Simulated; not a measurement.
# SrHg: the cost of one run

Program: an electronic-structure code. Level of theory: DFT PBE, scalar-relativistic, plane waves, PAW. These are calculated values, not measurements.

**1. The structure to begin with**

Symmetry: Pmmm, No. 47, orthorhombic system. The conventional cell has a = 3.963 Å, b = 5.605 Å, c = 14.000 Å, α = 90.00°, β = 90.00°, γ = 90.00°. Sr (site symmetry mmm) is surrounded by 4 Hg at 3.43 Å. Hg (site symmetry mmm) has 4 Sr at 3.43 Å as nearest neighbours.

Coordinates:

```cif
data_structure
_symmetry_space_group_name_H-M 'P 1'
_symmetry_Int_Tables_number 1
_cell_length_a 3.9630
_cell_length_b 5.6045
_cell_length_c 14.0000
_cell_angle_alpha 90.000
_cell_angle_beta 90.000
_cell_angle_gamma 90.000
_cell_volume 310.95
loop_
_atom_site_label
_atom_site_type_symbol
_atom_site_fract_x
_atom_site_fract_y
_atom_site_fract_z
_atom_site_occupancy
Sr1 Sr 0.00000 0.50000 0.50000 1
Hg1 Hg 0.50000 0.00000 0.50000 1
```

The cell is invented: thin slice cut from a crystal along (101). 

It is a sheet, periodic along a and b, with vacuum along c; volumes and pressures of the box carry no meaning, and space groups named for it are those of the box.

**2. A first look at the guess**

File input.yaml:

```yaml
crystal:
  lattice:
    - [3.962997, 0.0, 0.0]
    - [0.0, 5.604524, 0.0]
    - [0.0, 0.0, 14.0]
  atoms:
    - { symbol: Sr, position: [0.0, 0.5, 0.5] }
    - { symbol: Hg, position: [0.5, 0.0, 0.5] }
  periodic: [true, true, false]
basis:
  ecutwfc: 420
kpoints:
  mp_grid: { grid: [4, 4, 1] }
hamiltonian:
  xc: pbe
scf:
  occupations: { method: gaussian, width: 0.1 }
  lower_state_search: "off"
output:
  forces: true
  stress: true
  eigenvalues: true
```

Run with:

```bash
> dft run input.yaml --threads 1 --pin off --max-ram 2048MiB --backend cpu --events-out ev --progress --plain --runs-dir out
```

What time and memory should one allow on 1 thread of Arm Neoverse V2, shared host?

About 7 s, with a peak of 0.55 GiB.
